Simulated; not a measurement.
**C₆H₁₆F₂HfN₂: one molecule under many settings**

How do the results and run time of C₆H₁₆F₂HfN₂ respond when the settings are drawn wide?

Computed with an electronic-structure code, Gaussian basis. Level: the settings change from run to run.

## Step 1: The relaxed structure

An earlier PBE0-D4 in a triple-zeta def2 set relaxation fixed the geometry. Hf takes a core potential in def2 sets; no spin-orbit term is included.

SMILES `CC[N](C)[Hf]([F])([F])[N](C)CC`, 27 atoms, charge 0, spin multiplicity 1.

Atoms are counted from 1 here; the program's logs count them from 0.

Bond lengths: C1–C2 1.516 Å, C1–H12 1.096 Å, C1–H13 1.091 Å, C1–H14 1.094 Å, C2–N3 1.445 Å, C2–H15 1.102 Å, C2–H16 1.101 Å, N3–C4 1.447 Å, N3–Hf5 2.029 Å, C4–H17 1.099 Å, C4–H18 1.099 Å, C4–H19 1.094 Å, Hf5–F6 1.928 Å, Hf5–F7 1.933 Å, Hf5–N8 2.023 Å, N8–C9 1.440 Å, N8–C10 1.452 Å, C9–H20 1.098 Å and more. Angles: C2–C1–H12 111.3°, C2–C1–H13 110.7°, C2–C1–H14 111.7°, H12–C1–H13 107.2°, H12–C1–H14 108.3°, H13–C1–H14 107.5°, C1–C2–N3 112.3°, C1–C2–H15 109.4°, C1–C2–H16 109.5°, N3–C2–H15 109.3°, N3–C2–H16 110.1°, H15–C2–H16 105.9°, C2–N3–C4 112.5°, C2–N3–Hf5 126.5°, C4–N3–Hf5 120.9°, N3–C4–H17 111.4°, N3–C4–H18 111.6°, N3–C4–H19 111.1° and more.

## Step 2: wB97X-V/def2-SVP

Options: atoms shaken by 0.15 Å.

File in.yaml:

```yaml
crystal:
  periodic: [false, false, false]
  atoms:
    - {symbol: C, position_ang: [-1.354889, -2.387291, -0.202252]}
    - {symbol: C, position_ang: [-2.513107, -1.411348, 0.450244]}
    - {symbol: N, position_ang: [-2.023135, -0.182178, -0.050977]}
    - {symbol: C, position_ang: [-2.492726, 1.195009, 0.744971]}
    - {symbol: Hf, position_ang: [-0.430708, 0.555962, -1.248975]}
    - {symbol: F, position_ang: [-0.298303, 1.934226, -1.879713]}
    - {symbol: F, position_ang: [-0.331552, -0.865192, -2.838154]}
    - {symbol: N, position_ang: [1.200361, 0.483940, -0.074039]}
    - {symbol: C, position_ang: [1.346140, -0.102921, 1.186890]}
    - {symbol: C, position_ang: [2.477221, 0.401691, -0.896609]}
    - {symbol: C, position_ang: [3.208600, 1.753002, -0.339714]}
    - {symbol: H, position_ang: [-0.452163, -2.358065, 0.203797]}
    - {symbol: H, position_ang: [-1.894451, -3.167747, 0.118830]}
    - {symbol: H, position_ang: [-1.669911, -2.206286, -1.243630]}
    - {symbol: H, position_ang: [-2.105109, -1.450975, 1.556697]}
    - {symbol: H, position_ang: [-3.458589, -1.845863, 0.364535]}
    - {symbol: H, position_ang: [-2.614550, 0.901316, 1.721072]}
    - {symbol: H, position_ang: [-3.785233, 0.772300, 0.566423]}
    - {symbol: H, position_ang: [-2.470988, 2.050413, 0.547957]}
    - {symbol: H, position_ang: [2.258629, 0.390929, 1.737161]}
    - {symbol: H, position_ang: [0.532640, -0.410447, 1.652332]}
    - {symbol: H, position_ang: [2.335638, -0.826114, 1.587779]}
    - {symbol: H, position_ang: [3.061308, -0.442012, -0.834229]}
    - {symbol: H, position_ang: [2.227795, 0.862016, -1.795377]}
    - {symbol: H, position_ang: [2.433800, 2.738962, -0.776925]}
    - {symbol: H, position_ang: [3.725497, 1.725519, 0.461796]}
    - {symbol: H, position_ang: [4.046814, 1.857107, -1.050434]}
basis:
  gaussian: {orbitals: def2-SVP}
hamiltonian: {xc: {name: wB97X-V}}
output: {forces: true}
```

On the command line:

```console
> dft run in.yaml --threads 11 --pin off --events-out ev --progress --plain --max-ram 174080MiB --backend cpu
```

The log of the run, cut to the lines that bear on the results:

```text
Functional definition: wB97X-V
  name "wB97X-V"
  cite "Mardirossian & Head-Gordon, Phys. Chem. Chem. Phys. 16, 9904 (2014) doi:10.1039/C3CP54374A"
  cite "Becke, J. Chem. Phys. 107, 8554 (1997) doi:10.1063/1.475007"
  cite "Vydrov & Van Voorhis, J. Chem. Phys. 133, 244103 (2010) doi:10.1063/1.3521275"
[...]
      + integral(e_c_pw_opposite_spin*poly(b97_u_opposite, cos0, cos1)) + vv10(b, c)
2563 factors; integrals over basis functions are off by at most 1.3e-3 eV
690 factors; integrals over basis functions are off by at most 8.4e-6 eV
[...]
mean field -16177.82184823 eV, -594.5239872011 hartree, gradient 2.6e-5 eV, S^2 0.000000; 0 other end points of the search recorded, 0 dependent functions left out
[...]
reference -16177.82184445 eV, -594.5239870622 hartree; 48, 48 occupied and 204, 204 virtual orbitals, 2563 factors
Total energy: -16177.82184445 eV, -594.5239870622 hartree
Atom 0 at    -1.354889    -2.387291    -0.202252 Å, force    -7.561117     2.978093    -2.302326 eV/Å
Atom 1 at    -2.513107    -1.411348     0.450244 Å, force     7.929552     0.459701     2.821126 eV/Å
Atom 2 at    -2.023135    -0.182178    -0.050977 Å, force     0.705439     6.032304    -0.693012 eV/Å
Atom 3 at    -2.492726     1.195009     0.744971 Å, force    -6.834534   -19.661806    -0.000639 eV/Å
Atom 4 at    -0.430708     0.555962    -1.248975 Å, force    -3.538315   -31.595182    10.266360 eV/Å
[...]
Atom 11 at    -0.452163    -2.358065     0.203797 Å, force     4.695660     0.735466     1.538604 eV/Å
Atom 12 at    -1.894451    -3.167747     0.118830 Å, force    -1.174100    -4.873638     0.762361 eV/Å
Atom 13 at    -1.669911    -2.206286    -1.243630 Å, force     1.614957    -0.521916    -0.323202 eV/Å
Atom 14 at    -2.105109    -1.450975     1.556697 Å, force    -1.692343    -0.058636    -1.080387 eV/Å
Atom 15 at    -3.458589    -1.845863     0.364535 Å, force    -2.461683    -0.213756    -0.639797 eV/Å
Atom 16 at    -2.614550     0.901316     1.721072 Å, force     1.044513    -0.142922     3.352467 eV/Å
Atom 17 at    -3.785233     0.772300     0.566423 Å, force     3.092365     2.441498     0.311722 eV/Å
Atom 18 at    -2.470988     2.050413     0.547957 Å, force     1.288572    14.320329    -4.094087 eV/Å
Atom 19 at     2.258629     0.390929     1.737161 Å, force    -2.724911     2.192021     0.690092 eV/Å
Atom 20 at     0.532640    -0.410447     1.652332 Å, force    -4.151760    -1.161625     3.055323 eV/Å
Atom 21 at     2.335638    -0.826114     1.587779 Å, force    -2.728707    -1.247867    -2.886340 eV/Å
Atom 22 at     3.061308    -0.442012    -0.834229 Å, force     1.254064    -2.729160    -0.077445 eV/Å
Atom 23 at     2.227795     0.862016    -1.795377 Å, force    -0.311578    -0.389216    -2.979229 eV/Å
Atom 24 at     2.433800     2.738962    -0.776925 Å, force     2.457555    -2.894726     2.412157 eV/Å
Atom 25 at     3.725497     1.725519     0.461796 Å, force     2.825083     0.233485     7.397161 eV/Å
Atom 26 at     4.046814     1.857107    -1.050434 Å, force     0.232403     0.319375    -0.361998 eV/Å
Dipole moment:     0.122049     0.493191     0.412450 e Å
```

It took 9.5 s on 11 threads of AMD EPYC 7R13, shared host.

Largest force 33.409 eV/Å, dipole 3.14 D.

## Step 3: RPA/def2-SVPD

Options: atoms shaken by 0.08 Å, relativity set to none, correlated electrons set to outside_noble_gas.

File in.yaml:

```yaml
crystal:
  periodic: [false, false, false]
  atoms:
    - {symbol: C, position_ang: [-1.298537, -2.446724, -0.027145]}
    - {symbol: C, position_ang: [-2.484984, -1.326581, 0.520745]}
    - {symbol: N, position_ang: [-1.896183, -0.079334, 0.149698]}
    - {symbol: C, position_ang: [-2.739923, 1.086391, 0.734414]}
    - {symbol: Hf, position_ang: [-0.407921, 0.519770, -1.173312]}
    - {symbol: F, position_ang: [-0.623416, 2.101575, -1.690262]}
    - {symbol: F, position_ang: [-0.452387, -0.798738, -2.686765]}
    - {symbol: N, position_ang: [1.328877, 0.203956, -0.149156]}
    - {symbol: C, position_ang: [1.518246, -0.198467, 1.235642]}
    - {symbol: C, position_ang: [2.543848, 0.448258, -0.864979]}
    - {symbol: C, position_ang: [3.167930, 1.502397, -0.417705]}
    - {symbol: H, position_ang: [-0.337946, -2.396335, 0.239638]}
    - {symbol: H, position_ang: [-1.732592, -3.442945, 0.229942]}
    - {symbol: H, position_ang: [-1.570856, -2.468865, -1.193376]}
    - {symbol: H, position_ang: [-2.450612, -1.475357, 1.670232]}
    - {symbol: H, position_ang: [-3.408045, -1.474955, 0.171835]}
    - {symbol: H, position_ang: [-2.596091, 1.040711, 1.907673]}
    - {symbol: H, position_ang: [-3.934321, 0.816331, 0.403245]}
    - {symbol: H, position_ang: [-2.438968, 2.121759, 0.334975]}
    - {symbol: H, position_ang: [2.101550, 0.582145, 1.808593]}
    - {symbol: H, position_ang: [0.489405, -0.453883, 1.809963]}
    - {symbol: H, position_ang: [2.111648, -1.038358, 1.384014]}
    - {symbol: H, position_ang: [3.063289, -0.263932, -0.995985]}
    - {symbol: H, position_ang: [2.108716, 0.595308, -1.995669]}
    - {symbol: H, position_ang: [2.555582, 2.640246, -0.660622]}
    - {symbol: H, position_ang: [3.614305, 1.641414, 0.669344]}
    - {symbol: H, position_ang: [4.082986, 1.963405, -1.038428]}
basis:
  gaussian: {orbitals: def2-SVPD}
hamiltonian: {xc: {name: PBE}, pseudopotentials: {relativity: none}}
correlation: {method: rpa, electrons: outside_noble_gas}
```

On the command line:

```console
> dft run in.yaml --threads 11 --pin off --events-out ev --progress --plain --max-ram 174080MiB --backend cuda --devices 0, --max-vram 75GiB
```

The log of the run, cut to the lines that bear on the results:

```text
Functional definition: PBE
  name "PBE"
  cite "Perdew, Burke & Ernzerhof, Phys. Rev. Lett. 77, 3865 (1996) doi:10.1103/PhysRevLett.77.3865"
  parent pbe
[...]
3628 factors; integrals over basis functions are off by at most 1.3e-3 eV
[...]
mean field -16175.72837645 eV, -594.4470535320 hartree, gradient 4.8e-6 eV, S^2 0.000000; 2 other end points of the search recorded, 0 dependent functions left out
14 core orbitals not correlated: weight in the atoms' cores, before any rotation towards them, 0.807 or more for the frozen orbitals, at most 0.166 for the correlated occupied ones
reference -16086.99899329 eV, -591.1863088440 hartree; 34, 34 occupied and 321, 321 virtual orbitals, 3628 factors
Total energy: -16164.96873176 eV, -594.0516438829 hartree
```

Wall time 5.5 s (1 × H100 with 11 threads of AMD EPYC 7R13, shared host); peak host memory 2.5 GiB.

## Step 4: PBE-QIDH/def2-mTZVP

Set apart from the defaults: coordinates scaled by 0.92.

File in.yaml:

```yaml
crystal:
  periodic: [false, false, false]
  atoms:
    - {symbol: C, position_ang: [-1.403721, -2.251937, -0.096605]}
    - {symbol: C, position_ang: [-2.196445, -1.244595, 0.452836]}
    - {symbol: N, position_ang: [-1.808336, -0.032023, 0.070569]}
    - {symbol: C, position_ang: [-2.541474, 0.934929, 0.618133]}
    - {symbol: Hf, position_ang: [-0.402945, 0.369987, -1.090632]}
    - {symbol: F, position_ang: [-0.546332, 2.057848, -1.615187]}
    - {symbol: F, position_ang: [-0.269815, -0.719420, -2.489609]}
    - {symbol: N, position_ang: [1.159271, 0.211367, -0.092051]}
    - {symbol: C, position_ang: [1.389849, -0.136369, 1.165270]}
    - {symbol: C, position_ang: [2.258570, 0.477670, -0.803294]}
    - {symbol: C, position_ang: [2.938101, 1.637787, -0.415787]}
    - {symbol: H, position_ang: [-0.436510, -2.140673, 0.165796]}
    - {symbol: H, position_ang: [-1.697996, -3.153820, 0.231726]}
    - {symbol: H, position_ang: [-1.459546, -2.262201, -1.101028]}
    - {symbol: H, position_ang: [-2.164218, -1.304143, 1.464132]}
    - {symbol: H, position_ang: [-3.164323, -1.397888, 0.195748]}
    - {symbol: H, position_ang: [-2.484450, 0.915003, 1.627417]}
    - {symbol: H, position_ang: [-3.517222, 0.850335, 0.367234]}
    - {symbol: H, position_ang: [-2.230546, 1.842721, 0.313838]}
    - {symbol: H, position_ang: [1.798453, 0.610554, 1.708352]}
    - {symbol: H, position_ang: [0.529798, -0.394954, 1.615316]}
    - {symbol: H, position_ang: [2.019405, -0.927399, 1.219705]}
    - {symbol: H, position_ang: [2.887775, -0.315798, -0.772708]}
    - {symbol: H, position_ang: [2.002513, 0.570444, -1.780617]}
    - {symbol: H, position_ang: [2.331420, 2.437229, -0.471588]}
    - {symbol: H, position_ang: [3.278555, 1.566826, 0.526632]}
    - {symbol: H, position_ang: [3.730187, 1.798538, -1.013612]}
basis:
  gaussian: {orbitals: def2-mTZVP}
hamiltonian: {xc: {name: PBE-QIDH}}
output: {forces: true}
```

The command is unchanged.

The log of the run:

```text
Functional definition: PBE-QIDH
  name "PBE-QIDH"
  cite "Brémond, Sancho-García, Pérez-Jiménez & Adamo, J. Chem. Phys. 141, 031101 (2014) doi:10.1063/1.4890314"
  cite "Perdew, Burke & Ernzerhof, Phys. Rev. Lett. 77, 3865 (1996) doi:10.1103/PhysRevLett.77.3865"
  parameter a = 3^(-1/3)
  parameter c = 1/3
  exchange = (1 - a)*pbe_x + a*exact_x
  correlation = (1 - c)*pbe_c + c*(mp2_os + mp2_ss)
2636 factors; integrals over basis functions are off by at most 9.4e-4 eV
mean field evaluation 1: about -16148.1587 eV, gradient 9.1e1 eV
mean field evaluation 2: about -16148.4955 eV, gradient 9.1e1 eV
mean field evaluation 4: about -16163.9833 eV, gradient 9.2e0 eV
mean field evaluation 8: about -16164.1571 eV, gradient 6.9e-1 eV
mean field evaluation 16: about -16164.1580 eV, gradient 2.7e-4 eV
mean field -16164.15799388 eV, -594.0218498153 hartree, gradient 2.9e-6 eV, S^2 0.000000; 0 other end points of the search recorded, 0 dependent functions left out
10 core orbitals not correlated: weight in the atoms' cores, before any rotation towards them, 1.000 or more for the frozen orbitals, at most 0.000 for the correlated occupied ones
reference -16164.15801322 eV, -594.0218505259 hartree; 38, 38 occupied and 226, 226 virtual orbitals, 2636 factors
second order -55.81731007 eV of doubles, -0.00000000 eV of singles
the calculation of the forces begins
Total energy: -16182.76378324 eV, -594.7055999628 hartree
Atom 0 at    -1.403721    -2.251937    -0.096605 Å, force     0.434053    -0.914344    -0.323659 eV/Å
Atom 1 at    -2.196445    -1.244595     0.452836 Å, force    -0.852896    -0.934079     0.667457 eV/Å
Atom 2 at    -1.808336    -0.032023     0.070569 Å, force     0.331311    -0.065328    -0.342446 eV/Å
Atom 3 at    -2.541474     0.934929     0.618133 Å, force    -0.736015     1.327636     0.544422 eV/Å
Atom 4 at    -0.402945     0.369987    -1.090632 Å, force    -0.670779    -0.327293    -0.162302 eV/Å
Atom 5 at    -0.546332     2.057848    -1.615187 Å, force    -0.444006     6.056341    -1.893868 eV/Å
Atom 6 at    -0.269815    -0.719420    -2.489609 Å, force     0.532472    -3.830809    -4.980102 eV/Å
Atom 7 at     1.159271     0.211367    -0.092051 Å, force    -0.794282    -0.197728     0.565507 eV/Å
Atom 8 at     1.389849    -0.136369     1.165270 Å, force     0.199249    -0.377311     1.662091 eV/Å
Atom 9 at     2.258570     0.477670    -0.803294 Å, force     0.721099    -0.222322    -1.123396 eV/Å
Atom 10 at     2.938101     1.637787    -0.415787 Å, force     0.619810     0.706274     0.174163 eV/Å
Atom 11 at    -0.436510    -2.140673     0.165796 Å, force     3.484011     0.244448     0.902647 eV/Å
Atom 12 at    -1.697996    -3.153820     0.231726 Å, force    -0.953095    -3.394768     1.113762 eV/Å
Atom 13 at    -1.459546    -2.262201    -1.101028 Å, force    -0.179652    -0.203217    -3.595503 eV/Å
Atom 14 at    -2.164218    -1.304143     1.464132 Å, force    -0.014352    -0.293855     3.666543 eV/Å
Atom 15 at    -3.164323    -1.397888     0.195748 Å, force    -3.548512    -0.633604    -0.785594 eV/Å
Atom 16 at    -2.484450     0.915003     1.627417 Å, force     0.093393     0.075430     3.671306 eV/Å
Atom 17 at    -3.517222     0.850335     0.367234 Å, force    -3.583011    -0.156428    -0.813080 eV/Å
Atom 18 at    -2.230546     1.842721     0.313838 Å, force     0.923995     3.486939    -0.930115 eV/Å
Atom 19 at     1.798453     0.610554     1.708352 Å, force     1.460795     2.576418     2.168914 eV/Å
Atom 20 at     0.529798    -0.394954     1.615316 Å, force    -3.039285    -1.011510     1.942557 eV/Å
Atom 21 at     2.019405    -0.927399     1.219705 Å, force     2.279360    -2.873006     0.377564 eV/Å
Atom 22 at     2.887775    -0.315798    -0.772708 Å, force     2.306828    -2.892975    -0.046546 eV/Å
Atom 23 at     2.002513     0.570444    -1.780617 Å, force    -0.680083     0.272837    -3.590895 eV/Å
Atom 24 at     2.331420     2.437229    -0.471588 Å, force    -2.145104     2.990889    -0.176783 eV/Å
Atom 25 at     3.278555     1.566826     0.526632 Å, force     1.322976    -0.125879     3.404743 eV/Å
Atom 26 at     3.730187     1.798538    -1.013612 Å, force     2.931721     0.717244    -2.097387 eV/Å
Dipole moment:    -0.028303    -0.192162     0.480350 e Å
```

It took 4.4 s on 1 × H100 with 11 threads of AMD EPYC 7R13, shared host; peak host memory 1.9 GiB.

Largest force 6.361 eV/Å, dipole 2.49 D.

## Step 5: B3LYP5/def2-SVP

File in.yaml:

```yaml
crystal:
  periodic: [false, false, false]
  atoms:
    - {symbol: C, position_ang: [-1.525783, -2.447758, -0.105006]}
    - {symbol: C, position_ang: [-2.387440, -1.352821, 0.492213]}
    - {symbol: N, position_ang: [-1.965582, -0.034807, 0.076705]}
    - {symbol: C, position_ang: [-2.762472, 1.016227, 0.671883]}
    - {symbol: Hf, position_ang: [-0.437984, 0.402159, -1.185470]}
    - {symbol: F, position_ang: [-0.593839, 2.236792, -1.755638]}
    - {symbol: F, position_ang: [-0.293277, -0.781979, -2.706097]}
    - {symbol: N, position_ang: [1.260077, 0.229747, -0.100055]}
    - {symbol: C, position_ang: [1.510706, -0.148227, 1.266597]}
    - {symbol: C, position_ang: [2.454967, 0.519207, -0.873146]}
    - {symbol: C, position_ang: [3.193588, 1.780204, -0.451942]}
    - {symbol: H, position_ang: [-0.474467, -2.326818, 0.180213]}
    - {symbol: H, position_ang: [-1.845648, -3.428066, 0.251876]}
    - {symbol: H, position_ang: [-1.586463, -2.458915, -1.196770]}
    - {symbol: H, position_ang: [-2.352411, -1.417547, 1.591447]}
    - {symbol: H, position_ang: [-3.439482, -1.519444, 0.212769]}
    - {symbol: H, position_ang: [-2.700489, 0.994568, 1.768931]}
    - {symbol: H, position_ang: [-3.823067, 0.924277, 0.399167]}
    - {symbol: H, position_ang: [-2.424506, 2.002958, 0.341128]}
    - {symbol: H, position_ang: [1.954841, 0.663646, 1.856904]}
    - {symbol: H, position_ang: [0.575867, -0.429298, 1.755778]}
    - {symbol: H, position_ang: [2.195005, -1.008043, 1.325766]}
    - {symbol: H, position_ang: [3.138885, -0.343258, -0.839900]}
    - {symbol: H, position_ang: [2.176644, 0.620048, -1.935453]}
    - {symbol: H, position_ang: [2.534152, 2.649162, -0.512596]}
    - {symbol: H, position_ang: [3.563647, 1.703072, 0.572426]}
    - {symbol: H, position_ang: [4.054551, 1.954933, -1.101753]}
basis:
  gaussian: {orbitals: def2-SVP}
hamiltonian: {xc: {name: B3LYP5}}
```

On the command line:

```console
> dft run in.yaml --threads 11 --pin off --events-out ev --progress --plain --max-ram 174080MiB --backend cpu
```

The log of the run, cut to the lines that bear on the results:

```text
Functional definition: B3LYP5
  name "B3LYP5"
  cite "Stephens, Devlin, Chabalowski & Frisch, J. Phys. Chem. 98, 11623 (1994) doi:10.1021/j100096a001"
  cite "Becke, Phys. Rev. A 38, 3098 (1988) doi:10.1103/PhysRevA.38.3098"
  cite "Lee, Yang & Parr, Phys. Rev. B 37, 785 (1988) doi:10.1103/PhysRevB.37.785"
  cite "Vosko, Wilk & Nusair, Can. J. Phys. 58, 1200 (1980) doi:10.1139/p80-159"
[...]
2855 factors; their error is unknown
[...]
mean field -16189.97877552 eV, -594.9707460386 hartree, gradient 1.9e-5 eV, S^2 0.000000; 0 other end points of the search recorded, 0 dependent functions left out
reference -16189.97916437 eV, -594.9707603284 hartree; 48, 48 occupied and 204, 204 virtual orbitals, 2855 factors
Total energy: -16189.97916437 eV, -594.9707603284 hartree
```

It took 2.3 s on 11 threads of AMD EPYC 7R13, shared host.

## Step 6: B97M-V/x2c-TZVPPall

This run has charge +1, multiplicity 2, high accuracy.

Changes to in.yaml since step 5:

```diff
@@ -31,3 +31,6 @@
 basis:
-  gaussian: {orbitals: def2-SVP}
-hamiltonian: {xc: {name: B3LYP5}}
+  gaussian: {orbitals: x2c-TZVPPall}
+total_charge: 1
+magnetization: {spin_polarized: true, initial_magnetization: 1}
+hamiltonian: {xc: {name: B97M-V}}
+accuracy: high
```

On the command line:

```console
> dft run in.yaml --threads 11 --pin off --events-out ev --progress --plain --max-ram 174080MiB --backend cuda --devices 0, --max-vram 75GiB
```

The log of the run, cut to the lines that bear on the results:

```text
Functional definition: B97M-V
  name "B97M-V"
  cite "Mardirossian & Head-Gordon, J. Chem. Phys. 142, 074111 (2015) doi:10.1063/1.4907719"
  cite "Becke, J. Chem. Phys. 107, 8554 (1997) doi:10.1063/1.475007"
  cite "Vydrov & Van Voorhis, J. Chem. Phys. 133, 244103 (2010) doi:10.1063/1.3521275"
  # Of w^i u^j: cxij and so on, Table III.
[...]
  gx(w, u) = cx00 + cx01*u + cx02*u^2 + (cx10 + cx11*u)*w
  gss(w, u) = css00 + css02*u^2 + css10*w + (css32*w^3 + css42*w^4)*u^2
  gos(w, u) = cos00 + cos01*u + cos03*u^3 + cos10*w + cos32*w^3*u^2
[...]
      + integral(e_c_pw_mod_opposite_spin*gos(b97_w_opposite, b97_u_opposite)) + vv10(b, c)
11444 factors; integrals over basis functions are off by at most 5.8e-7 eV
[...]
mean field -425196.14958949 eV, -15625.6702891121 hartree, gradient 5.2e-8 eV, S^2 0.758709; 3 other end points of the search recorded, 0 dependent functions left out
reference -425196.14960153 eV, -15625.6702895547 hartree; 78, 77 occupied and 553, 554 virtual orbitals, 11444 factors
Total energy: -425196.14960153 eV, -15625.6702895547 hartree
Relativity: scalar
```

It took 33 s on 1 × H100 with 11 threads of AMD EPYC 7R13, shared host; peak host memory 4.8 GiB.

⟨S²⟩ 0.759.

(Continued in part 2 of 2.)
